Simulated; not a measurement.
# C2H8AlClSe: a spread of methods and bases

How do the results and run time of C2H8AlClSe respond when the settings are drawn wide?

The runs use an electronic-structure code, Gaussian basis; the settings change from run to run.

### Step 1. The molecule

An earlier PBE0-D4 in a triple-zeta def2 set relaxation fixed the geometry.

SMILES `[CH3][Al-]([CH3])([Cl])[SeH2+]`, 13 atoms, charge 0, spin multiplicity 1.

Atoms are counted from 1 here; the program's logs count them from 0.

Bond lengths: C1–Al2 1.955 Å, C1–H6 1.095 Å, C1–H7 1.094 Å, C1–H8 1.095 Å, Al2–C3 1.955 Å, Al2–Cl4 2.149 Å, Al2–Se5 2.715 Å, C3–H9 1.094 Å, C3–H10 1.095 Å, C3–H11 1.095 Å, Se5–H12 1.468 Å, Se5–H13 1.468 Å. Angles: Al2–C1–H6 112.3°, Al2–C1–H7 112.5°, Al2–C1–H8 110.1°, H6–C1–H7 108.1°, H6–C1–H8 106.9°, H7–C1–H8 106.7°, C1–Al2–C3 123.7°, C1–Al2–Cl4 115.3°, C1–Al2–Se5 98.6°, C3–Al2–Cl4 115.3°, C3–Al2–Se5 98.7°, Cl4–Al2–Se5 96.7°, Al2–C3–H9 112.5°, Al2–C3–H10 110.1°, Al2–C3–H11 112.2°, H9–C3–H10 106.7°, H9–C3–H11 108.1°, H10–C3–H11 106.9° and more.

### Step 2. HSE06/6-31G

Options: multiplicity 3, restricted open-shell orbitals, density fitting with cc-pVTZ-jkfit.

in.yaml

```yaml
crystal:
  periodic: [false, false, false]
  atoms:
    - {symbol: C, position_ang: [-1.878276, 0.405366, 0.283050]}
    - {symbol: Al, position_ang: [-0.157519, -0.170952, -0.444078]}
    - {symbol: C, position_ang: [0.783292, -1.781320, 0.141639]}
    - {symbol: Cl, position_ang: [0.230338, 0.432399, -2.469414]}
    - {symbol: Se, position_ang: [1.426807, 1.684599, 0.745859]}
    - {symbol: H, position_ang: [-1.912040, 0.333775, 1.374788]}
    - {symbol: H, position_ang: [-2.127460, 1.432662, 0.002341]}
    - {symbol: H, position_ang: [-2.681997, -0.230624, -0.103399]}
    - {symbol: H, position_ang: [1.820361, -1.808775, -0.204685]}
    - {symbol: H, position_ang: [0.292010, -2.672401, -0.263852]}
    - {symbol: H, position_ang: [0.786060, -1.886542, 1.231159]}
    - {symbol: H, position_ang: [2.534007, 1.452263, -0.190417]}
    - {symbol: H, position_ang: [0.904716, 2.774749, -0.088092]}
basis:
  gaussian: {orbitals: 6-31G, fitting: {mean_field: cc-pVTZ-jkfit}}
magnetization: {spin_polarized: false, initial_magnetization: 2}
hamiltonian: {xc: {name: HSE06}}
```

Run with:

```bash
$ dft run in.yaml --threads 4 --pin off --events-out ev --progress --plain --max-ram 11315MiB
```

Log:

```text
Functional definition: HSE06
  name "HSE06"
  cite "Heyd, Scuseria & Ernzerhof, J. Chem. Phys. 118, 8207 (2003) doi:10.1063/1.1564060"
  cite "Krukau, Vydrov, Izmaylov & Scuseria, J. Chem. Phys. 125, 224106 (2006) doi:10.1063/1.2404663"
  cite "Heyd & Scuseria, J. Chem. Phys. 120, 7274 (2004) doi:10.1063/1.1668634"
  cite "Ernzerhof & Perdew, J. Chem. Phys. 109, 3313 (1998) doi:10.1063/1.476928"
  cite "Perdew, Burke & Ernzerhof, Phys. Rev. Lett. 77, 3865 (1996) doi:10.1103/PhysRevLett.77.3865"
  parent pbe
  parameter a = 0.25
  parameter omega = 0.11/bohr
  # The whole range is PBE's own exchange, as in plane waves. The composition of these papers is wPBEh.
  exchange = pbe_x - a*pbe_x_sr(omega) + a*exact_x_sr(omega)
  correlation = pbe_c
847 factors; integrals over basis functions are off by at most 3.5e-2 eV
847 factors; integrals over basis functions are off by at most 1.8e-7 eV
mean field evaluation 1: about -86624.0474 eV, gradient 6.6e1 eV
mean field evaluation 2: about -86624.0475 eV, gradient 6.6e1 eV
mean field evaluation 4: about -86633.0639 eV, gradient 2.6e1 eV
mean field evaluation 8: about -86639.7491 eV, gradient 5.6e0 eV
mean field evaluation 16: about -86639.8753 eV, gradient 2.8e0 eV
mean field evaluation 32: about -86404.1984 eV, gradient 3.4e2 eV
mean field evaluation 64: about -86639.2639 eV, gradient 1.2e-1 eV
mean field evaluation 96: about -86628.8769 eV, gradient 5.6e1 eV
mean field -86639.91657979 eV, -3183.9582076627 hartree, gradient 2.1e-5 eV, S^2 2.000000; 10 other end points of the search recorded, 0 dependent functions left out
reference -86639.91662363 eV, -3183.9582092735 hartree; 43, 41 occupied and 46, 48 virtual orbitals, 847 factors
Total energy: -86639.91662363 eV, -3183.9582092735 hartree
```

It took 17 s on 4 threads of Arm Neoverse V2, shared host; peak memory 0.6 GiB.

### Step 3. r2SCAN50/def2-mTZVPP

Options: density fitting with cc-pVTZ-jkfit, finite nuclei.

Changes to in.yaml since step 2:

```diff
@@ -17,4 +17,4 @@
 basis:
-  gaussian: {orbitals: 6-31G, fitting: {mean_field: cc-pVTZ-jkfit}}
-magnetization: {spin_polarized: false, initial_magnetization: 2}
-hamiltonian: {xc: {name: HSE06}}
+  gaussian: {orbitals: def2-mTZVPP, fitting: {mean_field: cc-pVTZ-jkfit}, nuclear_model: gaussian}
+hamiltonian: {xc: {name: r2SCAN50}}
+output: {forces: true}
```

Same command.

Log, cut to the lines that bear on the results:

```text
Functional definition: r2SCAN50
  name "r2SCAN50"
  cite "Bursch, Neugebauer, Ehlert & Grimme, J. Chem. Phys. 156, 134105 (2022) doi:10.1063/5.0086040"
  cite "Furness, Kaplan, Ning, Perdew & Sun, J. Phys. Chem. Lett. 11, 8208 (2020) doi:10.1021/acs.jpclett.0c02405"
  cite "Furness, Kaplan, Ning, Perdew & Sun, J. Phys. Chem. Lett. 11, 9248 (2020) doi:10.1021/acs.jpclett.0c03077"
  parent r2scan
[...]
847 factors; integrals over basis functions are off by at most 2.2e-1 eV
[...]
mean field -86673.05710469 eV, -3185.1760994891 hartree, gradient 3.3e-5 eV, S^2 0.000000; 0 other end points of the search recorded, 0 dependent functions left out
[...]
reference -86673.05711215 eV, -3185.1760997633 hartree; 42, 42 occupied and 121, 121 virtual orbitals, 847 factors
Total energy: -86673.05711215 eV, -3185.1760997633 hartree
[...]
Atom 3 at     0.230338     0.432399    -2.469414 Å, force    -0.012892    -0.019501     0.061413 eV/Å
Atom 4 at     1.426807     1.684599     0.745859 Å, force     0.112521     0.180085    -0.527650 eV/Å
Atom 5 at    -1.912040     0.333775     1.374788 Å, force    -0.006317     0.021970    -0.271857 eV/Å
Atom 6 at    -2.127460     1.432662     0.002341 Å, force     0.038501    -0.253974     0.074962 eV/Å
Atom 7 at    -2.681997    -0.230624    -0.103399 Å, force     0.178722     0.178378     0.108692 eV/Å
Atom 8 at     1.820361    -1.808775    -0.204685 Å, force    -0.251437    -0.015908     0.089656 eV/Å
Atom 9 at     0.292010    -2.672401    -0.263852 Å, force     0.146866     0.204319     0.111121 eV/Å
Atom 10 at     0.786060    -1.886542     1.231159 Å, force     0.006375     0.012576    -0.272511 eV/Å
Atom 11 at     2.534007     1.452263    -0.190417 Å, force    -0.255821     0.043854     0.254702 eV/Å
Atom 12 at     0.904716     2.774749    -0.088092 Å, force     0.114862    -0.255923     0.231282 eV/Å
Dipole moment:     0.349727     0.394224     0.542785 e Å
```

Wall time 4.7 s (4 threads of Arm Neoverse V2, shared host); peak memory 0.4 GiB.

Largest force 0.569 eV/Å, dipole 3.63 D.

### Step 4. revPBE0/def2-TZVPD

Set apart from the defaults: charge -1, multiplicity 2, a grid of angular degree 47.

Changes to in.yaml since step 3:

```diff
@@ -17,4 +17,5 @@
 basis:
-  gaussian: {orbitals: def2-mTZVPP, fitting: {mean_field: cc-pVTZ-jkfit}, nuclear_model: gaussian}
-hamiltonian: {xc: {name: r2SCAN50}}
-output: {forces: true}
+  gaussian: {orbitals: def2-TZVPD, final_grid: {core_spheres: 20, valence_spheres: 16, degree: 47}}
+total_charge: -1
+magnetization: {spin_polarized: true, initial_magnetization: 1}
+hamiltonian: {xc: {name: revPBE0}}
```

Launched as before.

Log, cut to the lines that bear on the results:

```text
Functional definition: revPBE0
  name "revPBE0"
  cite "Zhang & Yang, Phys. Rev. Lett. 80, 890 (1998) doi:10.1103/PhysRevLett.80.890"
  cite "Adamo & Barone, J. Chem. Phys. 110, 6158 (1999) doi:10.1063/1.478522"
  cite "Perdew, Burke & Ernzerhof, Phys. Rev. Lett. 77, 3865 (1996) doi:10.1103/PhysRevLett.77.3865"
[...]
1811 factors; their error is unknown
[...]
mean field -86669.18145381 eV, -3185.0336719463 hartree, gradient 1.3e-5 eV, S^2 0.750460; 10 other end points of the search recorded, 0 dependent functions left out
reference -86669.18151601 eV, -3185.0336742321 hartree; 43, 42 occupied and 249, 250 virtual orbitals, 1811 factors
Total energy: -86669.18151601 eV, -3185.0336742321 hartree
```

It took 1.7 min on 4 threads of Arm Neoverse V2, shared host; peak memory 2.2 GiB.

⟨S²⟩ 0.750.

### Step 5. wB97M-V/x2c-TZVPPall

This run has charge -1, multiplicity 2, restricted open-shell orbitals, atoms shaken by 0.08 Å, relativity set to scalar.

in.yaml

```yaml
crystal:
  periodic: [false, false, false]
  atoms:
    - {symbol: C, position_ang: [-2.007636, 0.354617, 0.042012]}
    - {symbol: Al, position_ang: [-0.247518, -0.298156, -0.248863]}
    - {symbol: C, position_ang: [0.723132, -1.701595, 0.293024]}
    - {symbol: Cl, position_ang: [0.292464, 0.578108, -2.410544]}
    - {symbol: Se, position_ang: [1.413392, 1.662363, 0.617759]}
    - {symbol: H, position_ang: [-1.865847, 0.447471, 1.312084]}
    - {symbol: H, position_ang: [-2.185588, 1.475560, -0.156361]}
    - {symbol: H, position_ang: [-2.776676, -0.212685, -0.063465]}
    - {symbol: H, position_ang: [1.926148, -1.775630, -0.206674]}
    - {symbol: H, position_ang: [0.256898, -2.673858, -0.318956]}
    - {symbol: H, position_ang: [0.802259, -1.850224, 1.239892]}
    - {symbol: H, position_ang: [2.389918, 1.401460, -0.170272]}
    - {symbol: H, position_ang: [0.912234, 2.814324, -0.008068]}
basis:
  gaussian: {orbitals: x2c-TZVPPall}
total_charge: -1
magnetization: {spin_polarized: false, initial_magnetization: 1}
hamiltonian: {xc: {name: wB97M-V}, pseudopotentials: {relativity: scalar}}
output: {forces: true}
```

The command is unchanged.

Log, cut to the lines that bear on the results:

```text
Functional definition: wB97M-V
  name "wB97M-V"
  cite "Mardirossian & Head-Gordon, J. Chem. Phys. 144, 214110 (2016) doi:10.1063/1.4952647"
  cite "Becke, J. Chem. Phys. 107, 8554 (1997) doi:10.1063/1.475007"
  cite "Vydrov & Van Voorhis, J. Chem. Phys. 133, 244103 (2010) doi:10.1063/1.3521275"
  # Of w^i u^j: cxij and so on, Table III.
[...]
  gx(w, u) = 1 - cx + cx01*u + cx10*w
  gss(w, u) = css00 + css04*u^4 + css10*w + css20*w^2 + css43*w^4*u^3
  gos(w, u) = cos00 + cos10*w + (cos20 + cos21*u)*w^2 + (cos60 + cos61*u)*w^6
[...]
      + integral(e_c_pw_mod_opposite_spin*gos(b97_w_opposite, b97_u_opposite)) + vv10(b, c)
1804 factors; their error is unknown
410 factors; integrals over basis functions are off by at most 1.1e-5 eV
[...]
Atom 3 at     0.292464     0.578108    -2.410544 Å, force    -0.222839    -0.738351     0.655622 eV/Å
Atom 4 at     1.413392     1.662363     0.617759 Å, force    -3.867592    -1.543353     6.171227 eV/Å
Atom 5 at    -1.865847     0.447471     1.312084 Å, force    -0.442541    -0.424935    -2.922873 eV/Å
Atom 6 at    -2.185588     1.475560    -0.156361 Å, force     0.163680    -1.656421    -0.293170 eV/Å
Atom 7 at    -2.776676    -0.212685    -0.063465 Å, force    -5.102466    -3.443779    -0.897020 eV/Å
Atom 8 at     1.926148    -1.775630    -0.206674 Å, force    -3.066727     0.678903     1.452938 eV/Å
Atom 9 at     0.256898    -2.673858    -0.318956 Å, force     0.712665     1.768863     1.731461 eV/Å
Atom 10 at     0.802259    -1.850224     1.239892 Å, force     0.449997    -1.335715     5.943854 eV/Å
Atom 11 at     2.389918     1.401460    -0.170272 Å, force     4.689166    -1.284405    -4.092583 eV/Å
Atom 12 at     0.912234     2.814324    -0.008068 Å, force    -1.097951     2.930499    -1.769218 eV/Å
Dipole moment:     0.228145     0.360483     0.281398 e Å
```

It took 3 min on 4 threads of Arm Neoverse V2, shared host; peak memory 2.7 GiB.

Largest force 9.883 eV/Å.

### Step 6. r2SCAN0/def2-mTZVP

Set apart from the defaults: multiplicity 3, density fitting with cc-pVTZ-jkfit, the search for lower states set to light.

in.yaml

```yaml
crystal:
  periodic: [false, false, false]
  atoms:
    - {symbol: C, position_ang: [-1.878276, 0.405366, 0.283050]}
    - {symbol: Al, position_ang: [-0.157519, -0.170952, -0.444078]}
    - {symbol: C, position_ang: [0.783292, -1.781320, 0.141639]}
    - {symbol: Cl, position_ang: [0.230338, 0.432399, -2.469414]}
    - {symbol: Se, position_ang: [1.426807, 1.684599, 0.745859]}
    - {symbol: H, position_ang: [-1.912040, 0.333775, 1.374788]}
    - {symbol: H, position_ang: [-2.127460, 1.432662, 0.002341]}
    - {symbol: H, position_ang: [-2.681997, -0.230624, -0.103399]}
    - {symbol: H, position_ang: [1.820361, -1.808775, -0.204685]}
    - {symbol: H, position_ang: [0.292010, -2.672401, -0.263852]}
    - {symbol: H, position_ang: [0.786060, -1.886542, 1.231159]}
    - {symbol: H, position_ang: [2.534007, 1.452263, -0.190417]}
    - {symbol: H, position_ang: [0.904716, 2.774749, -0.088092]}
basis:
  gaussian: {orbitals: def2-mTZVP, fitting: {mean_field: cc-pVTZ-jkfit}}
magnetization: {spin_polarized: true, initial_magnetization: 2}
hamiltonian: {xc: {name: r2SCAN0}}
scf: {lower_state_search: light}
output: {forces: true}
```

Same command.

Log, cut to the lines that bear on the results:

```text
Functional definition: r2SCAN0
  name "r2SCAN0"
  cite "Bursch, Neugebauer, Ehlert & Grimme, J. Chem. Phys. 156, 134105 (2022) doi:10.1063/5.0086040"
  cite "Furness, Kaplan, Ning, Perdew & Sun, J. Phys. Chem. Lett. 11, 8208 (2020) doi:10.1021/acs.jpclett.0c02405"
  cite "Furness, Kaplan, Ning, Perdew & Sun, J. Phys. Chem. Lett. 11, 9248 (2020) doi:10.1021/acs.jpclett.0c03077"
  parent r2scan
[...]
847 factors; integrals over basis functions are off by at most 2.2e-1 eV
[...]
mean field -86667.95507631 eV, -3184.9886034046 hartree, gradient 2.1e-5 eV, S^2 2.009573; 5 other end points of the search recorded, 0 dependent functions left out
[...]
reference -86667.95508972 eV, -3184.9886038972 hartree; 43, 41 occupied and 99, 101 virtual orbitals, 847 factors
Total energy: -86667.95508972 eV, -3184.9886038972 hartree
[...]
Atom 3 at     0.230338     0.432399    -2.469414 Å, force     0.072226     0.066865     0.336984 eV/Å
Atom 4 at     1.426807     1.684599     0.745859 Å, force    -1.579280    -2.293769     4.267593 eV/Å
Atom 5 at    -1.912040     0.333775     1.374788 Å, force     0.057958     0.042014    -0.193399 eV/Å
Atom 6 at    -2.127460     1.432662     0.002341 Å, force     0.015467    -0.160745     0.090293 eV/Å
Atom 7 at    -2.681997    -0.230624    -0.103399 Å, force     0.134357    -0.000300    -0.056922 eV/Å
Atom 8 at     1.820361    -1.808775    -0.204685 Å, force    -0.155197    -0.021555     0.098935 eV/Å
Atom 9 at     0.292010    -2.672401    -0.263852 Å, force    -0.027839     0.132756    -0.045468 eV/Å
Atom 10 at     0.786060    -1.886542     1.231159 Å, force     0.019058     0.073932    -0.189865 eV/Å
Atom 11 at     2.534007     1.452263    -0.190417 Å, force     1.741446     0.531878    -2.266014 eV/Å
Atom 12 at     0.904716     2.774749    -0.088092 Å, force    -0.012397     1.958499    -2.164190 eV/Å
Dipole moment:     0.017362    -0.005525     0.434895 e Å
```

Wall time 21 s (4 threads of Arm Neoverse V2, shared host); peak memory 0.59 GiB.

Largest force 5.096 eV/Å, dipole 2.09 D, ⟨S²⟩ 2.010.

### Step 7. LC-wPBE/aug-cc-pVTZ

Set apart from the defaults: multiplicity 3, restricted open-shell orbitals, atoms shaken by 0.15 Å, finite nuclei, relativity set to scalar.

in.yaml

```yaml
crystal:
  periodic: [false, false, false]
  atoms:
    - {symbol: C, position_ang: [-1.838582, 0.490598, 0.386151]}
    - {symbol: Al, position_ang: [-0.418598, -0.135212, -0.568988]}
    - {symbol: C, position_ang: [0.741910, -1.528285, 0.171235]}
    - {symbol: Cl, position_ang: [0.472609, 0.708676, -2.409266]}
    - {symbol: Se, position_ang: [1.531929, 2.015863, 0.875972]}
    - {symbol: H, position_ang: [-1.791594, 0.306950, 1.395428]}
    - {symbol: H, position_ang: [-2.176308, 1.582141, -0.130343]}
    - {symbol: H, position_ang: [-2.818775, -0.037925, -0.469799]}
    - {symbol: H, position_ang: [1.750172, -1.802174, -0.191126]}
    - {symbol: H, position_ang: [0.239159, -2.494984, -0.215867]}
    - {symbol: H, position_ang: [0.773673, -2.093502, 1.366087]}
    - {symbol: H, position_ang: [2.428656, 1.399606, -0.136510]}
    - {symbol: H, position_ang: [0.861258, 2.875134, -0.069517]}
basis:
  gaussian: {orbitals: aug-cc-pVTZ, nuclear_model: gaussian}
magnetization: {spin_polarized: false, initial_magnetization: 2}
hamiltonian: {xc: {name: LC-wPBE}, pseudopotentials: {relativity: scalar}}
output: {forces: true}
```

The command is unchanged.

Log, cut to the lines that bear on the results:

```text
Functional definition: LC-wPBE
  name "LC-wPBE"
  cite "Vydrov & Scuseria, J. Chem. Phys. 125, 234109 (2006) doi:10.1063/1.2409292"
  cite "Heyd & Scuseria, J. Chem. Phys. 120, 7274 (2004) doi:10.1063/1.1668634"
  cite "Ernzerhof & Perdew, J. Chem. Phys. 109, 3313 (1998) doi:10.1063/1.476928"
  cite "Perdew, Burke & Ernzerhof, Phys. Rev. Lett. 77, 3865 (1996) doi:10.1103/PhysRevLett.77.3865"
  parent pbe
[...]
2037 factors; their error is unknown
1006 factors; integrals over basis functions are off by at most 3.4e-5 eV
[...]
mean field -87297.77549222 eV, -3208.1340767815 hartree, gradient 8.5e-6 eV, S^2 2.000000; 4 other end points of the search recorded, 0 dependent functions left out
[...]
reference -87297.77549223 eV, -3208.1340767820 hartree; 43, 41 occupied and 392, 394 virtual orbitals, 2037 factors
Total energy: -87297.77549223 eV, -3208.1340767820 hartree
Relativity: scalar
[...]
Atom 3 at     0.472609     0.708676    -2.409266 Å, force    -0.961154    -0.509123     1.012674 eV/Å
Atom 4 at     1.531929     2.015863     0.875972 Å, force    -2.725964     1.418104     3.407221 eV/Å
Atom 5 at    -1.791594     0.306950     1.395428 Å, force    -0.934380    -0.201350     2.268139 eV/Å
Atom 6 at    -2.176308     1.582141    -0.130343 Å, force     1.244775    -2.532048     2.484613 eV/Å
Atom 7 at    -2.818775    -0.037925    -0.469799 Å, force     2.716550     0.767050     3.387137 eV/Å
Atom 8 at     1.750172    -1.802174    -0.191126 Å, force    -0.282623     0.986196     0.035360 eV/Å
Atom 9 at     0.239159    -2.494984    -0.215867 Å, force     0.114248     1.249243    -0.053191 eV/Å
Atom 10 at     0.773673    -2.093502     1.366087 Å, force    -0.263124     2.659068    -3.264603 eV/Å
Atom 11 at     2.428656     1.399606    -0.136510 Å, force     2.012584    -0.936396    -3.017949 eV/Å
Atom 12 at     0.861258     2.875134    -0.069517 Å, force     0.777755    -0.496811    -0.370173 eV/Å
Dipole moment:    -0.459668    -0.117044     0.247484 e Å
```

It took 2.3 min on 4 threads of Arm Neoverse V2, shared host; peak memory 4.5 GiB.

Largest force 9.344 eV/Å, dipole 2.57 D.

### Step 8. B2PLYP/cc-pVDZ

Set apart from the defaults: multiplicity 3, a point charge of 2.00 e beside it.

in.yaml

```yaml
crystal:
  periodic: [false, false, false]
  atoms:
    - {symbol: C, position_ang: [-1.878276, 0.405366, 0.283050]}
    - {symbol: Al, position_ang: [-0.157519, -0.170952, -0.444078]}
    - {symbol: C, position_ang: [0.783292, -1.781320, 0.141639]}
    - {symbol: Cl, position_ang: [0.230338, 0.432399, -2.469414]}
    - {symbol: Se, position_ang: [1.426807, 1.684599, 0.745859]}
    - {symbol: H, position_ang: [-1.912040, 0.333775, 1.374788]}
    - {symbol: H, position_ang: [-2.127460, 1.432662, 0.002341]}
    - {symbol: H, position_ang: [-2.681997, -0.230624, -0.103399]}
    - {symbol: H, position_ang: [1.820361, -1.808775, -0.204685]}
    - {symbol: H, position_ang: [0.292010, -2.672401, -0.263852]}
    - {symbol: H, position_ang: [0.786060, -1.886542, 1.231159]}
    - {symbol: H, position_ang: [2.534007, 1.452263, -0.190417]}
    - {symbol: H, position_ang: [0.904716, 2.774749, -0.088092]}
basis:
  gaussian: {orbitals: cc-pVDZ, point_charges: [{charge: 2.00, position_ang: [6.391, 0.415, -0.964]}]}
magnetization: {spin_polarized: true, initial_magnetization: 2}
hamiltonian: {xc: {name: B2PLYP}}
```

The command is unchanged.

Log, cut to the lines that bear on the results:

```text
Functional definition: B2PLYP
  name "B2PLYP"
  cite "Grimme, J. Chem. Phys. 124, 034108 (2006) doi:10.1063/1.2148954"
  cite "Becke, Phys. Rev. A 38, 3098 (1988) doi:10.1103/PhysRevA.38.3098"
  cite "Lee, Yang & Parr, Phys. Rev. B 37, 785 (1988) doi:10.1103/PhysRevB.37.785"
[...]
1310 factors; integrals over basis functions are off by at most 1.1e-3 eV
[...]
mean field -86643.30010062 eV, -3184.0825497598 hartree, gradient 5.3e-6 eV, S^2 2.016439; 5 other end points of the search recorded, 0 dependent functions left out
21 core orbitals not correlated: weight in the atoms' cores, before any rotation towards them, 1.000 or more for the frozen orbitals, at most 0.000 for the correlated occupied ones
reference -86643.30029196 eV, -3184.0825567912 hartree; 22, 20 occupied and 88, 90 virtual orbitals, 1310 factors
second order -21.47901633 eV of doubles, -0.00000000 eV of singles
Total energy: -86649.09962637 eV, -3184.2956783999 hartree
```

Run time: 16 s. Hardware: 4 threads of Arm Neoverse V2, shared host; peak memory 0.54 GiB.

⟨S²⟩ 2.016.

[end of part 1 of 2]
